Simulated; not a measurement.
**ScAl2: scans of the energy surface**

Aim: for ScAl2, get the zone-centre phonons and freeze in mode 4 at growing amplitude.

Method: DFT PBEsol, scalar-relativistic, plane waves, PAW.

1 further run of the same task is left out (set aside as unsound or not needed). Runs told in other sessions of the task aren't counted.

## Step 1: The starting structure

It takes space group Fd-3m (No. 227, cubic). Conventional cell: a = 7.527 Å, b = 7.527 Å, c = 7.527 Å, α = 90.00°, β = 90.00°, γ = 90.00°. Sc (site symmetry -43m) is surrounded by 12 Al at 3.12 Å and 4 Sc at 3.26 Å. Al (site symmetry -3m) is surrounded by 6 Al at 2.66 Å and 6 Sc at 3.12 Å.

Coordinates:

```cif
data_structure
_symmetry_space_group_name_H-M 'P 1'
_symmetry_Int_Tables_number 1
_cell_length_a 5.3223
_cell_length_b 5.3223
_cell_length_c 5.3223
_cell_angle_alpha 60.000
_cell_angle_beta 60.000
_cell_angle_gamma 60.000
_cell_volume 106.60
loop_
_atom_site_label
_atom_site_type_symbol
_atom_site_fract_x
_atom_site_fract_y
_atom_site_fract_z
_atom_site_occupancy
Sc1 Sc 0.50000 0.50000 0.50000 1
Sc2 Sc 0.75000 0.75000 0.75000 1
Al1 Al 0.12500 0.12500 0.12500 1
Al2 Al 0.62500 0.12500 0.12500 1
Al3 Al 0.12500 0.62500 0.12500 1
Al4 Al 0.12500 0.12500 0.62500 1
```

It goes back to an entry of the Materials Project, which need not be the stable form.

This cell was relaxed beforehand with the same method: volume 17.77 Å³/atom, gap on the mesh none (metal).

## Step 2: Zero of energy

Reference values: F = -6323.8970 eV; pressure 0.02 GPa; largest force 0.000 eV/Å; gap on the mesh none (metal). It was computed beforehand with the settings of the runs below.

## Step 3: Zone-centre phonons by finite displacements

input.yaml

```yaml
crystal:
  lattice:
    - [0.0, 3.7634024185, 3.7634024185]
    - [3.7634024185, 0.0, 3.7634024185]
    - [3.7634024185, 3.7634024185, 0.0]
  atoms:
    - { symbol: Sc, position: [0.5, 0.5, 0.5] }
    - { symbol: Sc, position: [0.75, 0.75, 0.75] }
    - { symbol: Al, position: [0.125, 0.125, 0.125] }
    - { symbol: Al, position: [0.625, 0.125, 0.125] }
    - { symbol: Al, position: [0.125, 0.625, 0.125] }
    - { symbol: Al, position: [0.125, 0.125, 0.625] }
basis:
  ecutwfc: 420
kpoints:
  mp_grid: { grid: [12, 12, 12] }
hamiltonian:
  xc: pbesol
scf:
  occupations: { method: gaussian, width: 0.15 }
output:
  eigenvalues: true
phonons:
  method: fd
  supercell: [1, 1, 1]
  amplitude: 0.02
  eigenvectors: true
  dielectric: false
```

Launch:

```sh
$ dft run input.yaml --threads 2 --pin off --max-ram 5120MiB --backend cpu --events-out ev --progress --plain --runs-dir out
```

The program printed, cut to the lines that bear on the results:

```text
Warning: RAYON_NUM_THREADS=2 ignored (pool sized by the plan → 2); use --threads N
[...]
Pseudopotentials: kind: paw
Pseudopotential: Sc, paw, valence charge 11, recommended cutoff 420 eV (normal), Sc.paw
Pseudopotential: Al, paw, valence charge 3, recommended cutoff 420 eV (normal), Al.paw
Functional definition: PBEsol
[...]
Crystal: 6 atoms, lattice volume = 106.604 Å³
Basis set: ecut = 420 eV, 2085 PW (Γ), exchange–correlation on 72×72×72 points (8 copies of the dense FFT grid, shifted against one another)
Bands: 23, of which v1, the nominal top of the filled ones, is band 17 counted from 1 (16 counted from 0)
Symmetry: 48 space group operations
k-points: 72 of 1728
[...]
SCF iter   1: F=—  HF=-6323.899816 eV  |F-HF|=—  |Δ(HF+E_count)|=         —  Δρ=3.20e-3  dr2=1.11e-2  ethr=1.77e-3  ⟨swp⟩=6.0  Hψ=8618  notcnv=0
[...]
Symmetry: 4 space group operations
[...]
SCF iter   7: F=-6323.895526 eV  HF=-6323.895526 eV  |F-HF|=3.64e-12  |Δ(HF+E_count)|=  3.09e-11  Δρ=6.52e-8  dr2=4.97e-12  ethr=1.00e-12  ⟨swp⟩=3.9  Hψ=30313  notcnv=0
[...]
SCF converged after 7 iterations
Free energy (F): -6323.896971 eV
[...]
E sigma→0 (E₀):  -6323.876224 eV
Entropy (-TS):   -0.041495 eV (-6.916 meV/atom)
Fermi energy:    9.081013 eV
[...]
--- Forces (eV/Å), atoms counted from 1 ---
  atom   1  Sc    -0.00000000    -0.00000000     0.00000000
  atom   2  Sc     0.00000000     0.00000000     0.00000000
  atom   3  Al    -0.00000000     0.00000000     0.00000000
  atom   4  Al    -0.00000000    -0.00000000    -0.00000000
  atom   5  Al    -0.00000000     0.00000000     0.00000000
  atom   6  Al    -0.00000000    -0.00000000    -0.00000000
[...]
--- Band table (eV; the first three rows and the last of 72) ---
  k-point 0: bands = ["-40.0075", "-39.9652", "-18.7869", "-18.7869", "-18.7869", "-18.6733", "-18.6733", "-18.6733", "-0.6422", "5.0764", "6.5513", "6.5513", "6.5513", "6.6613", "6.6613", "6.6613", "7.3683", "7.3683", "9.4263", "11.2240", "11.2240", "11.2240", "11.9011"]
[...]
--- Phonons: 2 displaced members + reference (amplitude 0.02 Å, Σ member SCF iterations 14) ---
  symmetry images taken by strict's conditions (phonons.symmetry_images: auto; settled by no image being taken that strict refuses)
  ASR residual: 2.103e-4 → 0.000e0 eV/Å²; symmetrization residual: 4.545e-5 eV/Å²
  largest component of a force at the reference: 1.2e-17 eV/Å
  ASR residual per site (eV/Å²): 2.10e-4 2.10e-4 8.83e-5 8.83e-5 8.83e-5 8.83e-5
  Γ frequencies (cm⁻¹): 0.00 0.00 0.00 159.72 159.72 159.72 197.01 197.01 197.01 204.22 204.22 204.22 265.22 265.22 353.78 353.78 353.78 474.30
  density of states and harmonic sums: on the 14×14×14 q-mesh, interpolated from the force constants of a 1×1×1 supercell (no non-analytic term)
  largest difference from the sums on the solved wave vectors: F 4.39e-1 eV, S 6.98e-4 and C_V 2.58e-4 eV/K
[...]
```

Wall time 89 s (2 threads of Arm Neoverse V1, shared host); peak memory 1.2 GiB.

Wavenumbers in cm⁻¹, from the file of eigenvectors (i: imaginary; no LO–TO term): 1: 0, 2: 0, 3: 0, 4: 160, 5: 160, 6: 160, 7: 197, 8: 197, 9: 197, 10: 204, 11: 204, 12: 204, 13: 265, 14: 265, 15: 354, 16: 354, 17: 354, 18: 474. Three modes near zero are the rigid translations.

## Step 4: Setting up freezing in a mode

Mode 4 of the phonon run on this cell, counted from the lowest, is frozen in: each atom moves by x times its row below, so x is the largest displacement.

```
atom      ux      uy      uz
 Sc1   0.000   0.000   0.000
 Sc2   0.000   0.000   0.000
 Al3   0.408   0.408  -0.817
 Al4  -0.408  -0.408   0.000
 Al5  -0.408  -0.408   0.000
 Al6   0.408   0.408   0.817
```

## Step 5: Point x = -0.120 Å

input.yaml

```yaml
crystal:
  lattice:
    - [0.0, 3.7634024185, 3.7634024185]
    - [3.7634024185, 0.0, 3.7634024185]
    - [3.7634024185, 3.7634024185, 0.0]
  atoms:
    - { symbol: Sc, position: [0.5, 0.5, 0.5] }
    - { symbol: Sc, position: [0.75, 0.75, 0.75] }
    - { symbol: Al, position: [0.1380174213, 0.1380174213, 0.0989651574] }
    - { symbol: Al, position: [0.625, 0.125, 0.1380174213] }
    - { symbol: Al, position: [0.125, 0.625, 0.1380174213] }
    - { symbol: Al, position: [0.1119825787, 0.1119825787, 0.625] }
basis:
  ecutwfc: 420
kpoints:
  mp_grid: { grid: [12, 12, 12] }
hamiltonian:
  xc: pbesol
scf:
  occupations: { method: gaussian, width: 0.15 }
output:
  forces: true
  stress: true
  eigenvalues: true
```

Launch:

```sh
$ dft run input.yaml --threads 2 --pin off --max-ram 5120MiB --backend cpu --events-out ev --progress --plain --runs-dir out
```

The program printed, cut to the lines that bear on the results:

```text
Warning: RAYON_NUM_THREADS=2 ignored (pool sized by the plan → 2); use --threads N
[...]
[... 4 set-up lines as earlier in the session ...]
[...]
Crystal: 6 atoms, lattice volume = 106.604 Å³
Basis set: ecut = 420 eV, 2085 PW (Γ), exchange–correlation on 72×72×72 points (8 copies of the dense FFT grid, shifted against one another)
Bands: 23, of which v1, the nominal top of the filled ones, is band 17 counted from 1 (16 counted from 0)
[... 1 set-up line as earlier in the session ...]
Space group: Ima2 (ITA 46), of the structure as read, at distance tolerance 4.7e-5 Å
k-points: 280 of 1728 (time reversal used)
[...]
SCF iter   1: F=—  HF=-6323.850732 eV  |F-HF|=—  |Δ(HF+E_count)|=         —  Δρ=3.17e-3  dr2=1.08e-2  ethr=1.77e-3  ⟨swp⟩=5.9  Hψ=33608  notcnv=0
[...]
SCF iter   6: F=-6323.847927 eV  HF=-6323.847927 eV  |F-HF|=1.98e-9  |Δ(HF+E_count)|=   1.69e-8  Δρ=2.46e-6  dr2=7.11e-9  ethr=2.94e-10  ⟨swp⟩=7.5  Hψ=24746  notcnv=0
[...]
SCF converged after 6 iterations
Free energy (F): -6323.847927 eV
[...]
E sigma→0 (E₀):  -6323.827216 eV
Entropy (-TS):   -0.041423 eV (-6.904 meV/atom)
Fermi energy:    9.077255 eV
[...]
--- Forces (eV/Å), atoms counted from 1 ---
  atom   1  Sc    -0.00057377    -0.00057377     0.05717015
  atom   2  Sc    -0.00057377    -0.00057377    -0.05717015
  atom   3  Al     0.12544988     0.12544988    -0.25475673
  atom   4  Al    -0.12487593    -0.12487593     0.00000000
  atom   5  Al    -0.12487593    -0.12487593     0.00000000
  atom   6  Al     0.12544988     0.12544988     0.25475673
[...]
--- Stress (GPa, compression-positive) ---
        0.103004      -0.058201      -0.000000
       -0.058201       0.103004       0.000000
        0.000000       0.000000       0.216961
  P = ⅓ Tr σ = 0.1410 GPa (1.410 kbar)
--- Band table (eV; the first three rows and the last of 280) ---
[... band rows left out ...]
[...]
```

Run time: 32 s. Hardware: 2 threads of Arm Neoverse V1, shared host; peak memory 0.77 GiB.

## Step 6: x = 0.090 Å

input.yaml

```yaml
crystal:
  lattice:
    - [0.0, 3.7634024185, 3.7634024185]
    - [3.7634024185, 0.0, 3.7634024185]
    - [3.7634024185, 3.7634024185, 0.0]
  atoms:
    - { symbol: Sc, position: [0.5, 0.5, 0.5] }
    - { symbol: Sc, position: [0.75, 0.75, 0.75] }
    - { symbol: Al, position: [0.115236934, 0.115236934, 0.144526132] }
    - { symbol: Al, position: [0.625, 0.125, 0.115236934] }
    - { symbol: Al, position: [0.125, 0.625, 0.115236934] }
    - { symbol: Al, position: [0.134763066, 0.134763066, 0.625] }
basis:
  ecutwfc: 420
kpoints:
  mp_grid: { grid: [12, 12, 12] }
hamiltonian:
  xc: pbesol
scf:
  occupations: { method: gaussian, width: 0.15 }
output:
  forces: true
  stress: true
  eigenvalues: true
```

Launch:

```sh
$ dft run input.yaml --threads 2 --pin off --max-ram 5120MiB --backend cpu --events-out ev --progress --plain --runs-dir out
```

The program printed, cut to the lines that bear on the results:

```text
Warning: RAYON_NUM_THREADS=2 ignored (pool sized by the plan → 2); use --threads N
[...]
[... 4 set-up lines as earlier in the session ...]
[...]
Crystal: 6 atoms, lattice volume = 106.604 Å³
Basis set: ecut = 420 eV, 2085 PW (Γ), exchange–correlation on 72×72×72 points (8 copies of the dense FFT grid, shifted against one another)
Bands: 23, of which v1, the nominal top of the filled ones, is band 17 counted from 1 (16 counted from 0)
[... 2 set-up lines as earlier in the session ...]
k-points: 280 of 1728 (time reversal used)
[...]
SCF iter   1: F=—  HF=-6323.872345 eV  |F-HF|=—  |Δ(HF+E_count)|=         —  Δρ=3.19e-3  dr2=1.09e-2  ethr=1.77e-3  ⟨swp⟩=5.9  Hψ=33586  notcnv=0
[...]
SCF iter   6: F=-6323.869493 eV  HF=-6323.869493 eV  |F-HF|=2.06e-9  |Δ(HF+E_count)|=   1.74e-8  Δρ=2.49e-6  dr2=7.20e-9  ethr=2.94e-10  ⟨swp⟩=7.5  Hψ=24800  notcnv=0
[...]
SCF converged after 6 iterations
Free energy (F): -6323.869493 eV
[...]
E sigma→0 (E₀):  -6323.848767 eV
Entropy (-TS):   -0.041452 eV (-6.909 meV/atom)
Fermi energy:    9.078895 eV
[...]
--- Forces (eV/Å), atoms counted from 1 ---
  atom   1  Sc     0.00024161     0.00024161     0.03200059
  atom   2  Sc     0.00024161     0.00024161    -0.03200059
  atom   3  Al    -0.09361383    -0.09361383     0.18885368
  atom   4  Al     0.09337300     0.09337300     0.00000000
  atom   5  Al     0.09337300     0.09337300     0.00000000
  atom   6  Al    -0.09361383    -0.09361383    -0.18885368
[...]
--- Stress (GPa, compression-positive) ---
        0.065065      -0.032979       0.000000
       -0.032979       0.065065       0.000000
        0.000000       0.000000       0.128230
  P = ⅓ Tr σ = 0.0861 GPa (0.861 kbar)
--- Band table (eV; the first three rows and the last of 280) ---
[... band rows left out ...]
[...]
```

Run time: 32 s. Hardware: 2 threads of Arm Neoverse V1, shared host; peak memory 0.77 GiB.

## Step 7: x = -0.060 Å

input.yaml

```yaml
crystal:
  lattice:
    - [0.0, 3.7634024185, 3.7634024185]
    - [3.7634024185, 0.0, 3.7634024185]
    - [3.7634024185, 3.7634024185, 0.0]
  atoms:
    - { symbol: Sc, position: [0.5, 0.5, 0.5] }
    - { symbol: Sc, position: [0.75, 0.75, 0.75] }
    - { symbol: Al, position: [0.1315087107, 0.1315087107, 0.1119825787] }
    - { symbol: Al, position: [0.625, 0.125, 0.1315087107] }
    - { symbol: Al, position: [0.125, 0.625, 0.1315087107] }
    - { symbol: Al, position: [0.1184912893, 0.1184912893, 0.625] }
basis:
  ecutwfc: 420
kpoints:
  mp_grid: { grid: [12, 12, 12] }
hamiltonian:
  xc: pbesol
scf:
  occupations: { method: gaussian, width: 0.15 }
output:
  forces: true
  stress: true
  eigenvalues: true
```

Launch:

```sh
$ dft run input.yaml --threads 2 --pin off --max-ram 5120MiB --backend cpu --events-out ev --progress --plain --runs-dir out
```

The program printed, cut to the lines that bear on the results:

```text
Warning: RAYON_NUM_THREADS=2 ignored (pool sized by the plan → 2); use --threads N
[...]
[... 4 set-up lines as earlier in the session ...]
[...]
Crystal: 6 atoms, lattice volume = 106.604 Å³
Basis set: ecut = 420 eV, 2085 PW (Γ), exchange–correlation on 72×72×72 points (8 copies of the dense FFT grid, shifted against one another)
Bands: 23, of which v1, the nominal top of the filled ones, is band 17 counted from 1 (16 counted from 0)
[... 2 set-up lines as earlier in the session ...]
k-points: 280 of 1728 (time reversal used)
[...]
SCF iter   1: F=—  HF=-6323.887662 eV  |F-HF|=—  |Δ(HF+E_count)|=         —  Δρ=3.19e-3  dr2=1.10e-2  ethr=1.77e-3  ⟨swp⟩=5.9  Hψ=33535  notcnv=0
[...]
SCF iter   6: F=-6323.884793 eV  HF=-6323.884793 eV  |F-HF|=1.95e-9  |Δ(HF+E_count)|=   1.78e-8  Δρ=2.48e-6  dr2=7.11e-9  ethr=2.94e-10  ⟨swp⟩=7.6  Hψ=24938  notcnv=0
[...]
SCF converged after 6 iterations
Free energy (F): -6323.884793 eV
[...]
E sigma→0 (E₀):  -6323.864055 eV
Entropy (-TS):   -0.041475 eV (-6.913 meV/atom)
Fermi energy:    9.080073 eV
[...]
--- Forces (eV/Å), atoms counted from 1 ---
  atom   1  Sc    -0.00007089    -0.00007089     0.01417154
  atom   2  Sc    -0.00007089    -0.00007089    -0.01417154
  atom   3  Al     0.06218466     0.06218466    -0.12485121
  atom   4  Al    -0.06211330    -0.06211330     0.00000000
  atom   5  Al    -0.06211330    -0.06211330     0.00000000
  atom   6  Al     0.06218466     0.06218466     0.12485121
[...]
--- Stress (GPa, compression-positive) ---
        0.038121      -0.014735       0.000000
       -0.014735       0.038121       0.000000
       -0.000000       0.000000       0.065897
  P = ⅓ Tr σ = 0.0474 GPa (0.474 kbar)
--- Band table (eV; the first three rows and the last of 280) ---
[... band rows left out ...]
[...]
```

Wall time 31 s (2 threads of Arm Neoverse V1, shared host); peak memory 0.77 GiB.

## Step 8: At x = 0.030 Å

input.yaml

```yaml
crystal:
  lattice:
    - [0.0, 3.7634024185, 3.7634024185]
    - [3.7634024185, 0.0, 3.7634024185]
    - [3.7634024185, 3.7634024185, 0.0]
  atoms:
    - { symbol: Sc, position: [0.5, 0.5, 0.5] }
    - { symbol: Sc, position: [0.75, 0.75, 0.75] }
    - { symbol: Al, position: [0.1217456447, 0.1217456447, 0.1315087107] }
    - { symbol: Al, position: [0.625, 0.125, 0.1217456447] }
    - { symbol: Al, position: [0.125, 0.625, 0.1217456447] }
    - { symbol: Al, position: [0.1282543553, 0.1282543553, 0.625] }
basis:
  ecutwfc: 420
kpoints:
  mp_grid: { grid: [12, 12, 12] }
hamiltonian:
  xc: pbesol
scf:
  occupations: { method: gaussian, width: 0.15 }
output:
  forces: true
  stress: true
  eigenvalues: true
```

Launch:

```sh
$ dft run input.yaml --threads 2 --pin off --max-ram 5120MiB --backend cpu --events-out ev --progress --plain --runs-dir out
```

The program printed, cut to the lines that bear on the results:

```text
Warning: RAYON_NUM_THREADS=2 ignored (pool sized by the plan → 2); use --threads N
[...]
[... 4 set-up lines as earlier in the session ...]
[...]
Crystal: 6 atoms, lattice volume = 106.604 Å³
Basis set: ecut = 420 eV, 2085 PW (Γ), exchange–correlation on 72×72×72 points (8 copies of the dense FFT grid, shifted against one another)
Bands: 23, of which v1, the nominal top of the filled ones, is band 17 counted from 1 (16 counted from 0)
[... 2 set-up lines as earlier in the session ...]
k-points: 280 of 1728 (time reversal used)
[...]
SCF iter   1: F=—  HF=-6323.896817 eV  |F-HF|=—  |Δ(HF+E_count)|=         —  Δρ=3.20e-3  dr2=1.11e-2  ethr=1.77e-3  ⟨swp⟩=5.9  Hψ=33521  notcnv=0
[...]
SCF iter   6: F=-6323.893932 eV  HF=-6323.893932 eV  |F-HF|=1.79e-9  |Δ(HF+E_count)|=   1.77e-8  Δρ=2.47e-6  dr2=7.01e-9  ethr=2.94e-10  ⟨swp⟩=7.6  Hψ=25067  notcnv=0
[...]
SCF converged after 6 iterations
Free energy (F): -6323.893932 eV
[...]
E sigma→0 (E₀):  -6323.873187 eV
Entropy (-TS):   -0.041490 eV (-6.915 meV/atom)
Fermi energy:    9.080782 eV
[...]
--- Forces (eV/Å), atoms counted from 1 ---
  atom   1  Sc     0.00000926     0.00000926     0.00353374
  atom   2  Sc     0.00000926     0.00000926    -0.00353374
  atom   3  Al    -0.03102515    -0.03102515     0.06211028
  atom   4  Al     0.03101646     0.03101646    -0.00000000
  atom   5  Al     0.03101646     0.03101646    -0.00000000
  atom   6  Al    -0.03102515    -0.03102515    -0.06211028
[...]
--- Stress (GPa, compression-positive) ---
        0.022017      -0.003696      -0.000000
       -0.003696       0.022017       0.000000
        0.000000       0.000000       0.028918
  P = ⅓ Tr σ = 0.0243 GPa (0.243 kbar)
--- Band table (eV; the first three rows and the last of 280) ---
[... band rows left out ...]
[...]
```

It took 32 s on 2 threads of Arm Neoverse V1, shared host; peak memory 0.77 GiB.

## Step 9: At x = 0.105 Å

input.yaml

```yaml
crystal:
  lattice:
    - [0.0, 3.7634024185, 3.7634024185]
    - [3.7634024185, 0.0, 3.7634024185]
    - [3.7634024185, 3.7634024185, 0.0]
  atoms:
    - { symbol: Sc, position: [0.5, 0.5, 0.5] }
    - { symbol: Sc, position: [0.75, 0.75, 0.75] }
    - { symbol: Al, position: [0.1136097564, 0.1136097564, 0.1477804873] }
    - { symbol: Al, position: [0.625, 0.125, 0.1136097564] }
    - { symbol: Al, position: [0.125, 0.625, 0.1136097564] }
    - { symbol: Al, position: [0.1363902436, 0.1363902436, 0.625] }
basis:
  ecutwfc: 420
kpoints:
  mp_grid: { grid: [12, 12, 12] }
hamiltonian:
  xc: pbesol
scf:
  occupations: { method: gaussian, width: 0.15 }
output:
  forces: true
  stress: true
  eigenvalues: true
  write_density: true
  write_potential: true
  elf: true
  volumetric_format: npy
```

Launch:

```sh
$ dft run input.yaml --threads 2 --pin off --max-ram 5120MiB --backend cpu --events-out ev --progress --plain --runs-dir out
```

The program printed, cut to the lines that bear on the results:

```text
[...]
SCF converged after 6 iterations
Free energy (F): -6323.859501 eV
[...]
E sigma→0 (E₀):  -6323.838782 eV
Entropy (-TS):   -0.041438 eV (-6.906 meV/atom)
Fermi energy:    9.078132 eV
[...]
--- Forces (eV/Å), atoms counted from 1 ---
  atom   1  Sc     0.00038390     0.00038390     0.04365611
  atom   2  Sc     0.00038390     0.00038390    -0.04365611
  atom   3  Al    -0.10947240    -0.10947240     0.22152756
  atom   4  Al     0.10908901     0.10908901     0.00000000
  atom   5  Al     0.10908901     0.10908901     0.00000000
  atom   6  Al    -0.10947240    -0.10947240    -0.22152756
[...]
--- Stress (GPa, compression-positive) ---
        0.082647      -0.044734       0.000000
       -0.044734       0.082647       0.000000
        0.000000       0.000000       0.169213
  P = ⅓ Tr σ = 0.1115 GPa (1.115 kbar)
--- Band table (eV; the first three rows and the last of 280) ---
  k-point 0: bands = ["-39.9987", "-39.9564", "-18.7805", "-18.7798", "-18.7781", "-18.6669", "-18.6660", "-18.6642", "-0.6351", "5.0999", "6.5342", "6.5387", "6.5620", "6.6629", "6.6727", "6.6766", "7.3622", "7.3685", "9.4169", "11.2118", "11.2153", "11.2274", "11.8986"]
[...]
```

Run time: 43 s. Hardware: 2 threads of Arm Neoverse V1, shared host; peak memory 0.77 GiB.

The maps below are laid out on this run's own conventional cell (a, b, c = 5.322, 7.527, 5.322 Å).

Density in a lattice plane of the grid's cell (edges 7.53 and 5.32 Å, at 0.000 of the third edge), which holds Sc and Al.

Ten even steps from ' ' (0.07 e/Å³) to '@' (7.39 e/Å³):
```
                    ::**%%**::                  
                      ......                    
                                                
                                                
          ......                                
        ::**%%**::                              
        --%%@@%%--                              
        ::**%%**::                              
          ......                                
                                                
                                                
                      ......                    
                    ::**%%**::                  
                    --%%@@%%--                  
```
Columns run along the first of these edges and rows up along the second, over one cell in 24 and 14 even steps from the bottom left corner. Atoms in the plane (fractional): Sc at (0.50, 0.00), Sc at (0.25, 0.50), Al at (0.89, 0.26), Al at (0.86, 0.76).

ELF in the same plane.

Ten even steps from ' ' (0.00) to '@' (0.74):
```
####%%@@@@@@%%++..::%%@@##@@@@::::**@@@@%%######
%%####%%%%%%##**--..--##%%##--..--##%%++..  ::**
######**++======--::....    ..--**%%**....::  --
####++::..........::--------==**##%%##..  ..  ==
%%**::  --##%%##--..::++**########%%##++::::==##
%%++..::%%@@##@@%%::..++%%@@@@%%%%########%%@@@@
%%++..==@@++  ++@@==..++%%@@@@@@%%##**##%%@@@@@@
@@**::::%%@@##@@%%::..++%%@@@@@@%%##########@@@@
%%##--..::##%%##--..--**##%%%%%%######**::  ..++
**%%**--..  ......::--======++**######--  ::....
##%%##**==--------::..........::++####==  ..  ..
%%%%########**++::..--##%%##::..::**####==::::++
####%%%%@@@@%%++..::@@@@##@@@@::..++%%@@@@%%####
**##%%@@@@@@%%++..--@@++  ++@@--..++%%@@@@@@%%##
```
Columns run along the first of these edges and rows up along the second, over one cell in 24 and 14 even steps from the bottom left corner. Atoms in the plane (fractional): Sc at (0.50, 0.00), Sc at (0.25, 0.50), Al at (0.89, 0.26), Al at (0.86, 0.76).

Both are smooth fields of the valence electrons: close to the nuclei they are not physical.

Outside the cores ELF peaks at 0.75 beside Al, off the lines to its neighbours, 1.2 Å from Al.

[end of part 1 of 2]
